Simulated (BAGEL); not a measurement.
# HF/3-21G (density fitting with qzvpp-jkfit) run of AsH3 (arsine)

Aim: the vertical ionisation energy of AsH3 (arsine) at HF/3-21G (density fitting with qzvpp-jkfit), from 2 runs. 

The calculation is run with BAGEL 1.2.2.

8 further runs of the same task are left out: 1 that didn't finish, 7 set aside as unsound or not needed. Runs told in other sessions of the task aren't counted.

**Experimental background.**

NIST CCCBDB quotes, for the gas: dipole moment 0.2 D.

The results are compared with them further down.

## 1. The structure to begin with

AsH3: 4 atoms, total charge 0, spin state singlet. SMILES: `[AsH3]`. Geometry: relaxed at PBE0-D4/def2-TZVP.

Bond lengths: As1–H2 1.522 Å, As1–H3 1.522 Å, As1–H4 1.522 Å. Angles: H2–As1–H3 92.0°, H2–As1–H4 92.0°, H3–As1–H4 92.0°.

## 2. The energy at HF/3-21G (density fitting with qzvpp-jkfit)

Contents of calc.json:

```json
{ "bagel" : [

{
  "title" : "molecule",
  "basis" : "3-21g",
  "df_basis" : "qzvpp-jkfit",
  "angstrom" : "true",
  "geometry" : [
    { "atom" : "As", "xyz" : [   -0.215800,    0.487600,   -0.346000 ] },
    { "atom" : "H", "xyz" : [    0.349900,    0.630300,    1.059400 ] },
    { "atom" : "H", "xyz" : [   -1.068000,   -0.705500,    0.061100 ] },
    { "atom" : "H", "xyz" : [    0.933900,   -0.412500,   -0.774500 ] }
  ]
},
{
  "title" : "hf"
},
{
  "title" : "print",
  "file" : "orbitals.molden",
  "orbitals" : "true"
}

]}
```

On the command line:

```bash
$ BAGEL_NUM_THREADS=1 BAGEL calc.json > calc.out
```

What it wrote:

```text
* using 1 threads per process

  ===============================================================
  ===============================================================

  *** Geometry ***

  { "atom" : "As", "xyz" : [     -0.407803,      0.921430,     -0.653845 ] },
  { "atom" : "H", "xyz" : [      0.661215,      1.191094,      2.001976 ] },
  { "atom" : "H", "xyz" : [     -2.018228,     -1.333202,      0.115462 ] },
  { "atom" : "H", "xyz" : [      1.764815,     -0.779512,     -1.463593 ] },

  Number of auxiliary basis functions:      320

  Since a DF basis is specified, we compute 2- and 3-index integrals:
    o Being stored without compression. Storage requirement is 0.002 GB

  Number of basis functions:       28
  Number of electrons      :       36

    * METHOD: MOLECULE                             0.10

  *** RHF ***

  === Nuclear Repulsion ===
    35.1531779366

      * DIIS with orbital gradients will be used.

  === RHF iteration (3-21g) ===
      0      -2225.11570325          0.00832706           0.01
      1      -2225.12645518          0.00163228           0.01
      2      -2225.12704897          0.00022104           0.01
      3      -2225.12707253          0.00006046           0.01
      4      -2225.12707411          0.00001139           0.01
      5      -2225.12707414          0.00000077           0.01
      6      -2225.12707414          0.00000012           0.01
      7      -2225.12707414          0.00000002           0.01
      8      -2225.12707414          0.00000000           0.01
    * SCF iteration converged.

    * Permanent dipole moment:
           (   -0.072585,     0.164072,    -0.116414) a.u.

    * METHOD: HF                                   0.20

    * METHOD: PRINT                                0.00

  ===============================================================
```

Run time: 0.63 s. Hardware: 1 thread of Intel Xeon Platinum 8259CL at 2.50GHz (Skylake/Cascade Lake), shared host; peak memory 0.14 GiB.

## 3. The doublet cation at the same level

Contents of hf.json:

```json
{ "bagel": [

{
  "title": "molecule",
  "basis": "3-21g",
  "df_basis": "qzvpp-jkfit",
  "angstrom": true,
  "geometry": [
    { "atom": "As", "xyz": [      -0.215800,       0.487600,      -0.346000 ] },
    { "atom": "H", "xyz": [       0.349900,       0.630300,       1.059400 ] },
    { "atom": "H", "xyz": [      -1.068000,      -0.705500,       0.061100 ] },
    { "atom": "H", "xyz": [       0.933900,      -0.412500,      -0.774500 ] }
  ]
},

{
  "title": "uhf",
  "charge": 1,
  "nopen": 1
},

{
  "title": "print",
  "file": "orbitals.molden",
  "orbitals": true
}

]}
```

On the command line:

```bash
$ BAGEL_NUM_THREADS=1 BAGEL hf.json > hf.out
```

What it wrote:

```text
* using 1 threads per process

  ===============================================================
  ===============================================================

  *** Geometry ***

  { "atom" : "As", "xyz" : [     -0.407803,      0.921430,     -0.653845 ] },
  { "atom" : "H", "xyz" : [      0.661215,      1.191094,      2.001976 ] },
  { "atom" : "H", "xyz" : [     -2.018228,     -1.333202,      0.115462 ] },
  { "atom" : "H", "xyz" : [      1.764815,     -0.779512,     -1.463593 ] },

  Number of auxiliary basis functions:      320

  Since a DF basis is specified, we compute 2- and 3-index integrals:
    o Being stored without compression. Storage requirement is 0.002 GB

  Number of basis functions:       28
  Number of electrons      :       36

    * METHOD: MOLECULE                             0.13

  *** Open-shell HF ***

  === Nuclear Repulsion ===
    35.1531779366

      * DIIS with orbital gradients will be used.

  === UHF iteration (3-21g) ===
      0      -2224.73706641          0.02493598           0.03
      1      -2224.77775313          0.00654919           0.03
      2      -2224.77916554          0.00129699           0.03
      3      -2224.77931656          0.00058570           0.03
      4      -2224.77936503          0.00017973           0.03
      5      -2224.77938782          0.00005354           0.03
      6      -2224.77939739          0.00002224           0.03
      7      -2224.77939993          0.00000839           0.03
      8      -2224.77940033          0.00000065           0.03
      9      -2224.77940033          0.00000023           0.03
     10      -2224.77940033          0.00000001           0.03
     11      -2224.77940033          0.00000000           0.03
    * SCF iteration converged.

    * S^2 (UHF) is 0.7524

    * Permanent dipole moment:
           (    0.003616,    -0.008170,     0.005801) a.u.

    * METHOD: UHF                                  0.55

    * METHOD: PRINT                                0.00

  ===============================================================
```

It took 1.1 s on 1 thread of Intel Xeon Platinum 8259CL at 2.50GHz (Skylake/Cascade Lake), shared host; peak memory 0.14 GiB.

## 4. What came out

Level: HF/3-21G (density fitting with qzvpp-jkfit).

| quantity | value |
| --- | --- |
| singlet AsH3: total energy | -2225.12707 Eh |
| singlet AsH3: dipole moment | 0.54 D |
| singlet AsH3: HOMO energy | -10.24 eV |
| singlet AsH3: LUMO energy | 4.31 eV |
| singlet AsH3: HOMO–LUMO gap | 14.54 eV |
| doublet cation: total energy | -2224.77940 Eh |
| doublet cation: ⟨S²⟩ | 0.752 |
| vertical ionisation energy (to the doublet cation) | 9.461 eV |

What this shows: Removing an electron at fixed nuclei costs 9.46 eV (218 kcal/mol). The negative HOMO energy of the first species, 10.24 eV, lies 0.78 eV above that difference. At HF/3-21G: Experiment gives 0.20 D for the dipole moment (NIST CCCBDB), so the computed value is 0.34 D (172 %) too high.
